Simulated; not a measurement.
# Si: symmetry broken, then relaxed

This session takes Si and sets out to disturb the structure and relax it again.

Method: DFT PBE+D3(BJ), scalar-relativistic, plane waves, PAW.

3 further runs of the same task are left out: 1 that didn't finish, 2 set aside as unsound or not needed.

**1. Starting point**

The structure is tetragonal, space group I4/mmm (No. 139). Conventional cell: a = 3.239 Å, b = 3.239 Å, c = 2.619 Å, α = 90.00°, β = 90.00°, γ = 90.00°. Around Si (site symmetry 4/mmm) lie 10 Si at 2.62 to 2.64 Å.

As a file:

```cif
data_structure
_symmetry_space_group_name_H-M 'I4/mmm'
_symmetry_Int_Tables_number 139
_cell_length_a 3.2391
_cell_length_b 3.2391
_cell_length_c 2.6191
_cell_angle_alpha 90.000
_cell_angle_beta 90.000
_cell_angle_gamma 90.000
_cell_volume 27.48
loop_
_atom_site_label
_atom_site_type_symbol
_atom_site_symmetry_multiplicity
_atom_site_Wyckoff_symbol
_atom_site_fract_x
_atom_site_fract_y
_atom_site_fract_z
_atom_site_occupancy
Si1 Si 2 a 0.00000 0.00000 0.00000 1
```

It goes back to an entry of the Materials Project, which need not be the stable form.

It is built from the cell relaxed beforehand with the same method (13.74 Å³/atom).

**2. Zero of the scan**

File input.yaml:

```yaml
crystal:
  lattice:
    - [0.0, 0.0, -2.6191422607]
    - [0.0, -3.2391234626, 0.0]
    - [-3.2391234626, 0.0, 0.0]
  atoms:
    - { symbol: Si, position: [0.5, 0.5, 0.5] }
    - { symbol: Si, position: [0.0, 0.0, 0.0] }
basis:
  ecutwfc: 420
kpoints:
  mp_grid: { grid: [12, 10, 10] }
hamiltonian:
  xc: pbe
  dispersion: d3bj
scf:
  occupations: { method: gaussian, width: 0.15 }
output:
  forces: true
  stress: true
  eigenvalues: true
```

On the command line:

```console
$ dft run input.yaml --threads 1 --pin off --max-ram 2560MiB --backend cpu --events-out ev --progress --plain --runs-dir out
```

Standard output (excerpt; [...] marks lines left out):

```text
Warning: RAYON_NUM_THREADS=1 ignored (pool sized by the plan → 1); use --threads N
[...]
Pseudopotentials: kind: paw
Pseudopotential: Si, paw, valence charge 4, recommended cutoff 420 eV (normal), Si.paw
Functional definition: PBE
[...]
Crystal: 2 atoms, lattice volume = 27.480 Å³
Basis set: ecut = 420 eV, 529 PW (Γ), exchange–correlation on 36×48×48 points (8 copies of the dense FFT grid, shifted against one another)
Bands: 8, of which v1, the nominal top of the filled ones, is band 4 counted from 1 (3 counted from 0)
Symmetry: 32 space group operations
Space group: I4/mmm (ITA 139), of the structure as read, at distance tolerance 3.0e-5 Å
k-points: 147 of 1200
[...]
SCF converged after 6 iterations
Free energy (F): -1271.542642 eV
[...]
E sigma→0 (E₀):  -1271.537743 eV
Entropy (-TS):   -0.009796 eV (-4.898 meV/atom)
Fermi energy:    11.415830 eV
[...]
--- Forces (eV/Å), atoms counted from 1 ---
  atom   1  Si     0.00000000    -0.00000000     0.00000000
  atom   2  Si     0.00000000     0.00000000    -0.00000000
[...]
--- Stress (GPa, compression-positive) ---
       -0.573802       0.000000       0.000000
        0.000000      -0.573802      -0.000000
        0.000000       0.000000      -0.061783
  P = ⅓ Tr σ = -0.4031 GPa (-4.031 kbar)
--- Band table (eV; the first three rows and the last of 147) ---
  k-point 0: bands = ["-3.5077", "8.9332", "8.9332", "9.9458", "12.4741", "15.7586", "18.1549", "20.9531", "21.7056", "21.7056", "24.4095", "25.6868"]
[...]
```

It took 2.5 s on 1 thread of Arm Neoverse V2, shared host; peak memory 0.3 GiB.

The cell is repeated 2 times, 2 atoms in all. Reference values: F = -1271.5426 eV; pressure -0.40 GPa; largest force 0.000 eV/Å; gap on the mesh none (metal).

**3. Breaking the symmetry**

All atoms moved at random, sigma 0.02 Å a component. Displacements in the unstrained cell, with the mean shift removed:

| atom | ux (Å) | uy (Å) | uz (Å) |
| --- | --- | --- | --- |
| Si1 | 0.017 | 0.024 | 0.001 |
| Si2 | -0.017 | -0.024 | -0.001 |

**4. Single point of the disturbed structure**

input.yaml, as its differences from that of step 2:

```diff
@@ -6,4 +6,4 @@
   atoms:
-    - { symbol: Si, position: [0.5, 0.5, 0.5] }
-    - { symbol: Si, position: [0.0, 0.0, 0.0] }
+    - { symbol: Si, position: [0.4995390878, 0.492542573, 0.4948942168] }
+    - { symbol: Si, position: [0.0004609122, 0.007457427, 0.0051057832] }
 basis:
```

On the command line:

```console
$ dft run input.yaml --threads 1 --pin off --max-ram 2560MiB --backend cpu --events-out ev --progress --plain --runs-dir out
```

Standard output (excerpt; [...] marks lines left out):

```text
Warning: RAYON_NUM_THREADS=1 ignored (pool sized by the plan → 1); use --threads N
[...]
Pseudopotentials: kind: paw
Pseudopotential: Si, paw, valence charge 4, recommended cutoff 420 eV (normal), Si.paw
Functional definition: PBE
[...]
Crystal: 2 atoms, lattice volume = 27.480 Å³
Basis set: ecut = 420 eV, 529 PW (Γ), exchange–correlation on 36×48×48 points (8 copies of the dense FFT grid, shifted against one another)
[...]
  atom   1  Si    -0.12622965    -0.18659709     0.00068005
  atom   2  Si     0.12622965     0.18659709    -0.00068005
[...]
--- Stress (GPa, compression-positive) ---
       -0.250796       0.264603       0.004734
        0.264603      -0.374269       0.006823
        0.004734       0.006823      -0.024286
  P = ⅓ Tr σ = -0.2165 GPa (-2.165 kbar)
--- Band table (eV; the first three rows and the last of 604) ---
  k-point 0: bands = ["-3.5126", "8.9277", "8.9384", "9.9427", "12.4608", "15.7501", "18.1462", "20.9669", "21.7132", "21.7288", "24.4107", "25.6885"]
[...]
```

Wall time 10 s (1 thread of Arm Neoverse V2, shared host); peak memory 0.44 GiB.

**5. The same system, input altered**

input.yaml, as its differences from that of step 4:

```diff
@@ -17,5 +17,6 @@
   occupations: { method: gaussian, width: 0.15 }
+  max_iter: 2
 output:
   forces: true
+  eigenvalues: true
   stress: true
-  eigenvalues: true
```

On the command line:

```console
$ dft run input.yaml --threads 1 --pin off --max-ram 2560MiB --backend cpu --events-out ev --progress --plain --runs-dir out
```

Standard output:

```text
Warning: RAYON_NUM_THREADS=1 ignored (pool sized by the plan → 1); use --threads N
Engine: dft, aarch64-unknown-linux-gnu
Pseudopotentials: kind: paw
Pseudopotential: Si, paw, valence charge 4, recommended cutoff 420 eV (normal), Si.paw
Functional definition: PBE
  parameter kappa = 0.804
  parameter beta = 0.06672455060314922
  exchange = pbe_x(kappa = kappa, mu = beta*pi^2/3)
  correlation = pbe_c(beta = beta)
Crystal: 2 atoms, lattice volume = 27.480 Å³
Basis set: ecut = 420 eV, 529 PW (Γ), exchange–correlation on 36×48×48 points (8 copies of the dense FFT grid, shifted against one another)
Bands: 8, of which v1, the nominal top of the filled ones, is band 4 counted from 1 (3 counted from 0)
Symmetry: 2 space group operations
Space group: P-1 (ITA 2), of the structure as read, at distance tolerance 3.0e-5 Å
k-points: 604 of 1200
Non-local potential: Si, projectors of the file, l = 0: 2, l = 1: 2, l = 2: 2
PAW form: soft (Blöchl's): semilocal exchange-correlation on the pseudo side does not see the compensation charge
PAW one-centre angular grid: Si, 110 points (default); XC on 64 Gauss nodes
Initial density: superposition of atomic densities (neutral atoms: chi_scale 0, normalization atom), corrected by the library's trained network
Initial wavefunctions: pseudopotential atomic-orbital guess
Functional: x = pbe(κ = 0.804, μ = 0.2195149727645171), c = pbe(β = 0.06672455060314922)
SCF iter   1: F=—  HF=-1271.536056 eV  |F-HF|=—  |Δ(HF+E_count)|=         —  Δρ=1.90e-3  dr2=5.78e-4  ethr=1.77e-3  ⟨swp⟩=3.9  Hψ=124044  notcnv=0
automatic band count: the SCF goes on with 12 bands, as 8 were too few: the levels above may hold too much charge
preconditioner: auto → none  [metal: Δε(μ)=0.004 eV  Ē_g=14.213 eV  σ=0.150 eV  W_gap=0.02  n_scr=4 (ndim 8)  ℏωp=20.0 eV  f_vac=0.000  D(μ)=0.81/eV (n_scr^D=4)  sad-step TF]
SCF iter   2: F=—  HF=-1271.536215 eV  |F-HF|=—  |Δ(HF+E_count)|=   1.59e-4  Δρ=1.14e-3  dr2=2.26e-4  ethr=7.22e-6  ⟨swp⟩=2.6  Hψ=35496  notcnv=0
Error: did not converge after 2 iterations: dr2 = 2.26e-4 (threshold 1.00e-7), under the density mixer `msr1`, which `scf.mixing.algorithm: auto` chose by the deck's other keys (type `scf.mixing.algorithm: msr1` to keep it); raise `scf.max_iter`, which need not help a stalled SCF, or adjust the mixing (`scf.mixing`) or, under a smearing, its width (`scf.occupations.width`, in either direction: another width is another result); this SCF holds its density and magnetisation to the symmetry operations that it keeps, and cannot end on a state that breaks one of them: if the state sought breaks one, re-run with `crystal.symmetry.detect: false`, without `crystal.symmetry.time_reversal: true`, on a non-collinear deck whose state breaks time reversal, with `crystal.symmetry.time_reversal: false` beside it (there exact exchange or a DFT+U term alone can polarise the run; a magnetic state wants starting moments), where the deck allows it (that run may end on another state, and need not converge either); this run sums exchange and correlation on more points than the dense box has (`basis.xc_grid`), where a deck that converges on the dense box may not converge: try another level (where the key is left out runs that use forces, runs that use the stress, dielectric runs by a finite field, finite-displacement phonons, runs of phonons.displacement_patterns under a GGA or a meta-GGA, phonons by method: dfpt, dielectric runs by the response, runs on support functions, runs on PAW files under a meta-GGA or a hybrid on one, runs at kind: all_electron or under a hybrid on a GGA, runs under a text's formulas of a gradient, and runs on PAW files that evaluate rPW86 or Becke's exchange or LYP's correlation can take a finer level, which can go by the root key accuracy; a number is taken as typed), or, where it is served, `1`, the dense box, on which forces and the stress change with where the atoms sit on the grid; a lower level also moves a field's Born charges, by the response (dielectric, § Limitations, in the input reference) or by a finite field; under a meta-GGA, try another mixer (`scf.mixing.algorithm: anderson` or `broyden`); mind that the stability of the state on which such a run converges can go unchecked at the default of `scf.lower_state_search`; see `basis.xc_grid`, Limitations — the other mixer that `auto` picks from is left to try (`scf.mixing.algorithm: broyden`); it can need more iterations, either can converge an SCF that the other leaves open, and the two can end on different states; the input reference at `scf.mixing.algorithm` says more, and from which start to try it
```

Run time: 8.3 s. Hardware: 1 thread of Arm Neoverse V2, shared host; peak memory 0.4 GiB.

Convergence of the two runs. The quantity is the density residual dr2, in eV.

| cycle | this run | step 4 |
| --- | --- | --- |
| 1 | 5.8e-4 | 5.5e-4 |
| 2 | 2.3e-4 | 2.3e-4 |
| 3 | - | 5.2e-6 |
| 4 | - | 2.3e-7 |
| 5 | - | 5.9e-9 |
| 6 | - | 1.3e-10 |

**6. Diagnosis**

The SCF did not converge in 2 cycles. The density residual dr2 fell from 5.8e-4 to 2.3e-4 eV (threshold 1.0e-7) and was still falling. Its last energy is not a result.

Look at the input: scf.max_iter is 2. The limit on iterations ended the loop before it was done.

Fix: delete scf.max_iter (the default then holds).

(Part 1 of 4 ends here.)
